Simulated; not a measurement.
# the adsorbate over Tl (100): the energy landscape, part 4 of 4

This session takes Tl and sets out to lift an adatom of C off its best place.

DFT PBEsol, scalar-relativistic, plane waves, PAW. Earlier steps stand in the parts before.

## 13. C moved by +2.00 Å along the normal

Input file input.yaml:

```yaml
crystal:
  lattice:
    - [3.8507104429, 0.0, 0.0]
    - [0.0, 3.8507104429, 0.0]
    - [0.0, 0.0, 24.7760656643]
  atoms:
    - { symbol: Tl, position: [0.5, 0.5, 0.3430730333] }
    - { symbol: Tl, position: [0.0, 0.0, 0.4207833223] }
    - { symbol: Tl, position: [0.5, 0.5, 0.4980820583] }
    - { symbol: Tl, position: [0.0, 0.0, 0.5703402894] }
    - { symbol: C, position: [0.25, 0.5, 0.6610759022] }
basis:
  ecutwfc: 420
kpoints:
  mp_grid: { grid: [8, 8, 1] }
hamiltonian:
  xc: pbesol
scf:
  occupations: { method: gaussian, width: 0.1 }
output:
  forces: true
  stress: true
  eigenvalues: true
  write_density: true
  write_potential: true
  elf: true
  volumetric_format: npy
efield:
  axis: 3
  dipole_correction: true
  ramp_width: 0.04
```

The run is started by

```sh
$ dft run input.yaml --threads 1 --pin off --max-ram 3072MiB --backend cpu --events-out ev --progress --plain --runs-dir out
```

Standard output:

```text
[... 36 lines left out ...]
SCF 1 converged in 10 iterations: F = -45421.123282 eV  dr2 = 8.74e-9
WARN: The output density's exchange-correlation potential varies sharply where the density is thin. Do not read a vacuum level from v_tot or v_xc, or from such a field of the output density. On a cell that repeats whose density bears no net charge and no dipole along the vacuum's axis use v_es (v_loc + v_h of the components); under efield.dipole_correction with no amplitude use v_es + v_field, which holds any external_charges[].barrier, or the levels of the report's work_function block, which leave it out; under a non-zero efield.amplitude the vacuum is tilted and has no level; on a cell that repeats and bears such a dipole with no correction it is tilted too, and efield.dipole_correction with no amplitude gives each side of its ramp a level where efield: is served; in a cell that repeats whose density bears a net charge (total_charge, or a fill off its count) it is curved and has none; of a slab under crystal.periodic whose density bears no net charge use v_es, which has a level on each side, short of where the two are joined; of another it falls or rises all the way out and has none; of a slab beside external_charges read slab_vacuum_level instead, which it has where they leave it neutral. The grid or the basis barely resolves most such structure, and the values can differ between equally converged runs; as a rule a tighter scf.convergence.dr2_threshold does not remove it. Where the density itself ripples (under the LDA too) a higher basis.ecutwfc lessens it. The files hold the spikes' plane waves up to the density's cutoff. Files: v_tot_of_output_density and the like, and their columns of v_z.tsv (output.write_potential); v_xc_of_output_density and the like, and their columns of v_comp_z.tsv (output.write_potential_components). Measured: with its Gaussian average of σ = 0.25 Å subtracted twice, the exchange-correlation potential is over 0.1 eV at 19 of the grid points where the equally averaged density (valence and model cores) is under 1e-3 e/Å³, and 0.169 eV at the most among them, at an averaged density of 9.8e-4 e/Å³. The input density's (outcome.potential() and, of a run that writes arrays, v_tot and v_xc) is over 0.1 eV, so measured, at 7 points of its own thin density, 0.207 eV at the most. See output.write_potential in the manual, Limitations
SCF converged after 10 iterations
Free energy (F): -45421.123282 eV
Harris-Foulkes:  -45421.123282 eV  (|F-HF|=3.91e-9)
Internal energy: -45421.100710 eV  (E = F + TS)
E sigma→0 (E₀):  -45421.111996 eV
Entropy (-TS):   -0.022572 eV (-4.514 meV/atom)
Fermi energy:    0.170635 eV
Dipole field:    D = -0.097662 V/Å  (p = -0.198280 e·Å, saw-weighted, corrected)
Work function:   Φ+ = 5.9465 eV   Φ− = 3.5268 eV
Levels:          The Fermi level and band energies are counted from a zero that moves with the ramp; work functions are not
--- Per-component energies (eV) ---
  E_band       = -512.429798
  E_kinetic    = 1401.725517
  E_local      = -38260.387421  (includes V_loc(G=0)·N_el)
  E_nonlocal   = 1305.496322
  E_hartree    = 18379.622839
  E_xc         = -954.363816
  E_vxc        = -616.724386  (∫ρ·V_xc dr)
  E_paw        = -40162.617381  (= ΣΔE_a)
  E_vpaw       = -1097.822433  (= ΣTr[D̂ρ^β])
  E_aug_tail   = 0.000135  (compensation charges beyond the density's cutoff)
  E_efield     = 0.009682  (sawtooth field / dipole correction)
  E_vefield    = -3.978537  (∫n·V_field dr)
  E_ewald      = 12869.239251
  E_core_change = 0.174161  (= ΣΔE_core)
  E_smearing   = -0.022572  (= −TS)
  E_closure    = 0.000000  (closes the sum)
  Σ components = -45421.123282   (vs F -45421.123282, Δ=0.00e0)
--- Forces (eV/Å), atoms counted from 1 ---
  atom   1  Tl     0.05736053     0.00000000     0.13989558
  atom   2  Tl    -0.00561039     0.00000000    -0.08841621
  atom   3  Tl     0.00012025     0.00000000    -0.05425652
  atom   4  Tl     0.29829330     0.00000000     1.43519511
  atom   5  C     -0.35016506     0.00000000    -1.43241471
  max |Σ_I F_I| component: 3.26e-6 eV/Å
--- Stress (GPa, compression-positive) ---
       -0.890620       0.000000      -0.475189
        0.000000      -1.406615       0.000000
       -0.475189       0.000000      -1.562663
  P = ⅓ Tr σ = -1.2866 GPa (-12.866 kbar)
--- Band table (eV; the first three rows and the last of 25) ---
  k-point 0: bands = ["-11.6377", "-11.6003", "-11.4695", "-11.4579", "-11.4555", "-11.4292", "-11.3462", "-11.3127", "-11.3111", "-11.2623", "-11.1879", "-11.0904", "-11.0446", "-11.0368", "-10.9788", "-10.9488", "-10.8694", "-10.7661", "-10.7524", "-10.7149", "-9.5127", "-8.5744", "-7.6316", "-5.2661", "-2.7256", "0.2563", "0.6816", "0.8119", "1.2818", "2.1422", "2.1932", "2.8905", "3.5770", "3.9782"]
  k-point 1: bands = ["-11.6106", "-11.5686", "-11.4872", "-11.4826", "-11.4535", "-11.4285", "-11.3573", "-11.3303", "-11.3181", "-11.2725", "-11.1556", "-11.0876", "-11.0516", "-11.0247", "-10.9848", "-10.9543", "-10.8640", "-10.7701", "-10.7476", "-10.7174", "-9.3360", "-8.4819", "-7.4804", "-5.1456", "-2.8839", "-0.0113", "0.4339", "0.6933", "0.8439", "1.7173", "2.3077", "2.4873", "3.5643", "3.9142"]
  k-point 2: bands = ["-11.5720", "-11.5344", "-11.5146", "-11.5102", "-11.4681", "-11.4372", "-11.3860", "-11.3325", "-11.2945", "-11.2681", "-11.1372", "-11.0843", "-11.0682", "-11.0011", "-10.9873", "-10.9790", "-10.8428", "-10.8041", "-10.7166", "-10.7118", "-8.8204", "-8.2393", "-7.0196", "-4.8501", "-3.6833", "-0.6448", "-0.5060", "0.2474", "0.7221", "0.9079", "2.4387", "2.7409", "3.0512", "4.2276"]
  k-point 24: bands = ["-11.6234", "-11.6216", "-11.5674", "-11.5426", "-11.4369", "-11.4351", "-11.4260", "-11.2104", "-11.1521", "-11.1458", "-11.0895", "-11.0879", "-11.0584", "-11.0422", "-11.0069", "-10.9753", "-10.7883", "-10.7639", "-10.7597", "-10.7329", "-7.8423", "-4.6771", "-4.6231", "-4.2443", "-3.9726", "-2.0604", "-2.0596", "-0.6102", "-0.5404", "0.0363", "0.0972", "0.6344", "1.9393", "2.0773"]
```

Wall time 50 s (1 thread of an x86-64 CPU, shared host); peak memory 0.68 GiB.

This gives work function 5.95 eV (top face), 3.53 eV (bottom face); dipole along +c -0.198 e·Å per cell.

Density in a lattice plane of the grid's cell (edges 3.85 and 24.78 Å, at 0.500 of the third edge), which holds Tl and C.

Values in e/Å³, 12 rows by 6 columns:
```
0.00 0.00 0.00 0.00 0.00 0.00
0.00 0.00 0.00 0.00 0.00 0.00
0.00 0.00 0.00 0.00 0.00 0.00
0.25 1.37 1.44 0.26 0.03 0.03
0.06 0.06 0.05 0.03 0.03 0.05
0.07 0.25 2.68 9.02 2.68 0.25
0.08 0.07 0.07 0.07 0.07 0.07
0.06 0.22 2.29 7.12 2.29 0.22
0.00 0.00 0.01 0.01 0.01 0.00
0.00 0.00 0.00 0.00 0.00 0.00
0.00 0.00 0.00 0.00 0.00 0.00
0.00 0.00 0.00 0.00 0.00 0.00
```
Columns run along the first of these edges and rows up along the second, over one cell in 6 and 12 even steps from the bottom left corner. Atoms in the plane (fractional): Tl at (0.50, 0.34), Tl at (0.50, 0.50), C at (0.25, 0.66).

ELF in the same plane.

Values, 12 rows by 6 columns:
```
0.00 0.00 0.00 0.00 0.00 0.00
0.00 0.00 0.00 0.00 0.00 0.00
0.03 0.08 0.08 0.03 0.00 0.00
0.78 0.60 0.64 0.83 0.19 0.17
0.12 0.14 0.11 0.09 0.07 0.09
0.11 0.31 0.26 0.01 0.26 0.30
0.15 0.15 0.13 0.12 0.12 0.14
0.12 0.34 0.31 0.01 0.31 0.34
0.01 0.04 0.14 0.20 0.16 0.05
0.00 0.00 0.00 0.00 0.00 0.00
0.00 0.00 0.00 0.00 0.00 0.00
0.00 0.00 0.00 0.00 0.00 0.00
```
Columns run along the first of these edges and rows up along the second, over one cell in 6 and 12 even steps from the bottom left corner. Atoms in the plane (fractional): Tl at (0.50, 0.34), Tl at (0.50, 0.50), C at (0.25, 0.66).

Both are smooth fields of the valence electrons: close to the nuclei they are not physical.

Maxima of ELF outside the ion cores: 0.92 beside C, off the lines to its neighbours, 0.8 Å from C; 0.86 in the shell around C, 0.7 Å from C.

## 14. A further run, with the input changed

Changes to input.yaml since step 13:

```diff
@@ -19,10 +19,8 @@
   occupations: { method: gaussian, width: 0.1 }
+  convergence: { dr2_threshold: 1.0e-16 }
+  max_iter: 75
 output:
   forces: true
+  eigenvalues: true
   stress: true
-  eigenvalues: true
-  write_density: true
-  write_potential: true
-  elf: true
-  volumetric_format: npy
 efield:
```

The run is started by

```sh
$ dft run input.yaml --threads 1 --pin off --max-ram 3072MiB --backend cpu --events-out ev --progress --plain --runs-dir out
```

Standard output (excerpt; [...] marks lines left out):

```text
Warning: RAYON_NUM_THREADS=1 ignored (pool sized by the plan → 1); use --threads N
[...]
Pseudopotentials: kind: paw
Pseudopotential: Tl, paw, valence charge 13, recommended cutoff 420 eV (normal), Tl.paw
Pseudopotential: C, paw, valence charge 4, recommended cutoff 420 eV (normal), C.paw
Functional definition: PBEsol
[...]
Crystal: 5 atoms, lattice volume = 367.379 Å³
[...]
  atom   2  Tl    -0.00560932     0.00000000    -0.08841351
  atom   3  Tl     0.00012205     0.00000000    -0.05425893
  atom   4  Tl     0.29828971     0.00000000     1.43517886
  atom   5  C     -0.35016285     0.00000000    -1.43240260
[...]
--- Stress (GPa, compression-positive) ---
       -0.890623       0.000000      -0.475190
        0.000000      -1.406614       0.000000
       -0.475190       0.000000      -1.562665
  P = ⅓ Tr σ = -1.2866 GPa (-12.866 kbar)
--- Band table (eV; the first three rows and the last of 25) ---
[...]
```

It took 58 s on 1 thread of an x86-64 CPU, shared host; peak memory 0.65 GiB.

## 15. A look at that input

This run ends as converged. Convergence says nothing about whether the input makes sense.

The suspect setting: scf.convergence.dr2_threshold is 1.0e-16. The risk: threshold needlessly tight. Here it did no harm, as the sound run's energy shows (within 1 meV an atom).

The way back: delete scf.convergence.dr2_threshold (the default then holds).

| run | ending | energy change | gap (eV) | force (eV/Å) | cycles | time |
| --- | --- | --- | --- | --- | --- | --- |
| step 13 | converged | 0 | 0.00 | 1.47 | 10 | 50 s |
| altered | converged | 0.0 meV/atom | 0.00 | 1.47 | 19 | 58 s |

Same state: the changed convergence setting leaves the energy within 0.5 meV/atom.

## 16. C moved by +3.00 Å along the normal

Changes to input.yaml since step 13:

```diff
@@ -10,3 +10,3 @@
     - { symbol: Tl, position: [0.0, 0.0, 0.5703402894] }
-    - { symbol: C, position: [0.25, 0.5, 0.6610759022] }
+    - { symbol: C, position: [0.25, 0.5, 0.7014374355] }
 basis:
```

The run is started by

```sh
$ dft run input.yaml --threads 1 --pin off --max-ram 3072MiB --backend cpu --events-out ev --progress --plain --runs-dir out
```

Standard output:

```text
[... 37 lines left out ...]
SCF 1 converged in 11 iterations: F = -45420.101582 eV  dr2 = 2.58e-8
WARN: The output density's exchange-correlation potential varies sharply where the density is thin. Do not read a vacuum level from v_tot or v_xc, or from such a field of the output density. On a cell that repeats whose density bears no net charge and no dipole along the vacuum's axis use v_es (v_loc + v_h of the components); under efield.dipole_correction with no amplitude use v_es + v_field, which holds any external_charges[].barrier, or the levels of the report's work_function block, which leave it out; under a non-zero efield.amplitude the vacuum is tilted and has no level; on a cell that repeats and bears such a dipole with no correction it is tilted too, and efield.dipole_correction with no amplitude gives each side of its ramp a level where efield: is served; in a cell that repeats whose density bears a net charge (total_charge, or a fill off its count) it is curved and has none; of a slab under crystal.periodic whose density bears no net charge use v_es, which has a level on each side, short of where the two are joined; of another it falls or rises all the way out and has none; of a slab beside external_charges read slab_vacuum_level instead, which it has where they leave it neutral. The grid or the basis barely resolves most such structure, and the values can differ between equally converged runs; as a rule a tighter scf.convergence.dr2_threshold does not remove it. Where the density itself ripples (under the LDA too) a higher basis.ecutwfc lessens it. The files hold the spikes' plane waves up to the density's cutoff. Files: v_tot_of_output_density and the like, and their columns of v_z.tsv (output.write_potential); v_xc_of_output_density and the like, and their columns of v_comp_z.tsv (output.write_potential_components). Measured: with its Gaussian average of σ = 0.25 Å subtracted twice, the exchange-correlation potential is over 0.1 eV at 31 of the grid points where the equally averaged density (valence and model cores) is under 1e-3 e/Å³, and 0.193 eV at the most among them, at an averaged density of 8.7e-4 e/Å³. The input density's (outcome.potential() and, of a run that writes arrays, v_tot and v_xc) is over 0.1 eV, so measured, at 10 points of its own thin density, 0.192 eV at the most. See output.write_potential in the manual, Limitations
SCF converged after 11 iterations
Free energy (F): -45420.101582 eV
Harris-Foulkes:  -45420.101582 eV  (|F-HF|=1.54e-8)
Internal energy: -45420.063147 eV  (E = F + TS)
E sigma→0 (E₀):  -45420.082365 eV
Entropy (-TS):   -0.038435 eV (-7.687 meV/atom)
Fermi energy:    0.206359 eV
Dipole field:    D = -0.089616 V/Å  (p = -0.181945 e·Å, saw-weighted, corrected)
Work function:   Φ+ = 5.7787 eV   Φ− = 3.5583 eV
Levels:          The Fermi level and band energies are counted from a zero that moves with the ramp; work functions are not
--- Per-component energies (eV) ---
  E_band       = -510.014232
  E_kinetic    = 1401.278994
  E_local      = -36872.515141  (includes V_loc(G=0)·N_el)
  E_nonlocal   = 1305.713781
  E_hartree    = 17687.139629
  E_xc         = -953.816796
  E_vxc        = -615.906918  (∫ρ·V_xc dr)
  E_paw        = -40162.140394  (= ΣΔE_a)
  E_vpaw       = -1097.078912  (= ΣTr[D̂ρ^β])
  E_aug_tail   = 0.000135  (compensation charges beyond the density's cutoff)
  E_efield     = 0.008153  (sawtooth field / dipole correction)
  E_vefield    = -5.803038  (∫n·V_field dr)
  E_ewald      = 12174.094332
  E_core_change = 0.174161  (= ΣΔE_core)
  E_smearing   = -0.038435  (= −TS)
  E_closure    = -0.000000  (closes the sum)
  Σ components = -45420.101582   (vs F -45420.101582, Δ=0.00e0)
--- Forces (eV/Å), atoms counted from 1 ---
  atom   1  Tl     0.01992906     0.00000000     0.20910325
  atom   2  Tl     0.01037714     0.00000000    -0.19884572
  atom   3  Tl    -0.00981838     0.00000000    -0.13859680
  atom   4  Tl     0.07221600     0.00000000     0.74840594
  atom   5  C     -0.09270590     0.00000000    -0.62007840
  max |Σ_I F_I| component: 1.17e-5 eV/Å
--- Stress (GPa, compression-positive) ---
       -1.018521       0.000000      -0.189360
        0.000000      -1.126951       0.000000
       -0.189360       0.000000      -0.962390
  P = ⅓ Tr σ = -1.0360 GPa (-10.360 kbar)
--- Band table (eV; the first three rows and the last of 25) ---
  k-point 0: bands = ["-11.5753", "-11.5309", "-11.4146", "-11.3764", "-11.3745", "-11.3719", "-11.2890", "-11.2634", "-11.2609", "-11.2071", "-11.1517", "-11.0312", "-11.0186", "-11.0137", "-10.9828", "-10.9520", "-10.9395", "-10.8017", "-10.7982", "-10.7608", "-9.4237", "-8.2686", "-7.8033", "-5.3746", "-2.7735", "0.0147", "0.8840", "0.8941", "1.3038", "2.1857", "2.1911", "2.4410", "3.5565", "3.9967"]
  k-point 1: bands = ["-11.5450", "-11.4994", "-11.4183", "-11.4148", "-11.3867", "-11.3771", "-11.2946", "-11.2672", "-11.2600", "-11.2211", "-11.1293", "-11.0477", "-11.0131", "-10.9948", "-10.9766", "-10.9492", "-10.9444", "-10.8260", "-10.7787", "-10.7604", "-9.2397", "-8.2301", "-7.6288", "-5.2358", "-2.8998", "-0.0569", "0.6043", "0.6704", "0.9114", "1.6149", "2.0825", "2.4136", "3.3190", "3.9607"]
  k-point 2: bands = ["-11.4914", "-11.4735", "-11.4579", "-11.4459", "-11.4066", "-11.3933", "-11.2856", "-11.2758", "-11.2505", "-11.2104", "-11.1162", "-11.0476", "-11.0054", "-10.9943", "-10.9714", "-10.9458", "-10.9332", "-10.8821", "-10.7517", "-10.7392", "-8.6875", "-8.1415", "-7.1057", "-4.8827", "-3.6425", "-0.5218", "-0.2205", "0.2624", "0.3745", "0.9520", "2.2171", "2.3593", "3.0680", "4.0893"]
  k-point 24: bands = ["-11.5484", "-11.5470", "-11.5126", "-11.4650", "-11.3912", "-11.3906", "-11.3377", "-11.2238", "-11.0870", "-11.0734", "-11.0707", "-11.0409", "-10.9889", "-10.9841", "-10.9792", "-10.9241", "-10.8998", "-10.8778", "-10.7696", "-10.7669", "-7.8436", "-4.6055", "-4.5723", "-4.1722", "-3.9622", "-1.9929", "-1.9905", "-0.2739", "-0.2470", "0.0257", "0.0501", "0.4969", "1.9230", "1.9948"]
```

It took 52 s on 1 thread of an x86-64 CPU, shared host; peak memory 0.67 GiB.

This gives work function 5.78 eV (top face), 3.56 eV (bottom face); dipole along +c -0.182 e·Å per cell.

Density in a lattice plane of the grid's cell (edges 3.85 and 24.78 Å, at 0.500 of the third edge), which holds Tl and C.

Values in e/Å³, 12 rows by 6 columns:
```
0.00 0.00 0.00 0.00 0.00 0.00
0.00 0.00 0.00 0.00 0.00 0.00
0.03 0.09 0.09 0.03 0.01 0.01
0.09 0.33 0.33 0.08 0.02 0.02
0.05 0.05 0.03 0.03 0.03 0.04
0.07 0.25 2.68 9.03 2.68 0.25
0.08 0.07 0.07 0.07 0.07 0.07
0.06 0.22 2.29 7.12 2.29 0.22
0.00 0.00 0.01 0.01 0.01 0.00
0.00 0.00 0.00 0.00 0.00 0.00
0.00 0.00 0.00 0.00 0.00 0.00
0.00 0.00 0.00 0.00 0.00 0.00
```
Columns run along the first of these edges and rows up along the second, over one cell in 6 and 12 even steps from the bottom left corner. Atoms in the plane (fractional): Tl at (0.50, 0.34), Tl at (0.50, 0.50), C at (0.25, 0.70).

ELF in the same plane.

Values, 12 rows by 6 columns:
```
0.00 0.00 0.00 0.00 0.00 0.00
0.00 0.00 0.00 0.00 0.00 0.00
0.37 0.69 0.70 0.39 0.05 0.05
0.55 0.81 0.81 0.56 0.12 0.13
0.10 0.10 0.09 0.10 0.08 0.09
0.13 0.31 0.26 0.01 0.26 0.31
0.15 0.15 0.14 0.13 0.13 0.15
0.12 0.34 0.31 0.01 0.31 0.34
0.01 0.04 0.16 0.22 0.17 0.05
0.00 0.00 0.00 0.00 0.00 0.00
0.00 0.00 0.00 0.00 0.00 0.00
0.00 0.00 0.00 0.00 0.00 0.00
```
Columns run along the first of these edges and rows up along the second, over one cell in 6 and 12 even steps from the bottom left corner. Atoms in the plane (fractional): Tl at (0.50, 0.34), Tl at (0.50, 0.50), C at (0.25, 0.70).

Both are smooth fields of the valence electrons: close to the nuclei they are not physical.

Outside the cores ELF peaks at 0.88 in the shell around C, 0.8 Å from C.

## 17. The same system, input altered

Changes to input.yaml since step 16:

```diff
@@ -19,10 +19,8 @@
   occupations: { method: gaussian, width: 0.1 }
+  convergence: { dr2_threshold: -1.0e-06 }
+  max_iter: 75
 output:
   forces: true
+  eigenvalues: true
   stress: true
-  eigenvalues: true
-  write_density: true
-  write_potential: true
-  elf: true
-  volumetric_format: npy
 efield:
```

The run is started by

```sh
$ dft run input.yaml --threads 1 --pin off --max-ram 3072MiB --backend cpu --events-out ev --progress --plain --runs-dir out
```

Standard output:

```text
Error: invalid value for `scf.convergence.dr2_threshold`: must be finite and > 0; got -0.000001 eV
```

It took 0.03 s on 1 thread, shared host; peak memory 0.06 GiB.

## 18. Diagnosis

The run ended at the input check. It says: «invalid value for `scf.convergence.dr2_threshold`: must be finite and > 0; got -0.000001 eV»

The suspect setting: scf.convergence.dr2_threshold is -1.0e-06. A value lies outside the range that the key allows.

Remedy: delete scf.convergence.dr2_threshold (the default then holds).

## 19. Energy against height

| height over the highest slab atom (Å) | energy over the best place (eV) | force along the normal (eV/Å) |
| --- | --- | --- |
| -0.30 | 1.725 | 8.49 |
| -0.05 | 0.381 | 2.95 |
| 0.25 | 0.000 | 0.00 |
| 0.55 | 0.228 | -1.28 |
| 0.95 | 0.853 | -1.72 |
| 1.45 | 1.741 | -1.71 |
| 2.25 | 3.029 | -1.43 |
| 3.25 | 4.059 | -0.62 |

## 20. Summary of results

The summary covers parts 1 to 4.

| quantity | value |
| --- | --- |
| largest pull back to the surface | 1.72 eV/Å at 0.95 Å |

In words: Lifting it to 3.2 Å costs 4.06 eV, and the pull back is largest, 1.72 eV/Å, at 0.9 Å. Without spin polarisation the far tail lies too high for an open-shell atom. Spin-orbit coupling is left out for Tl.
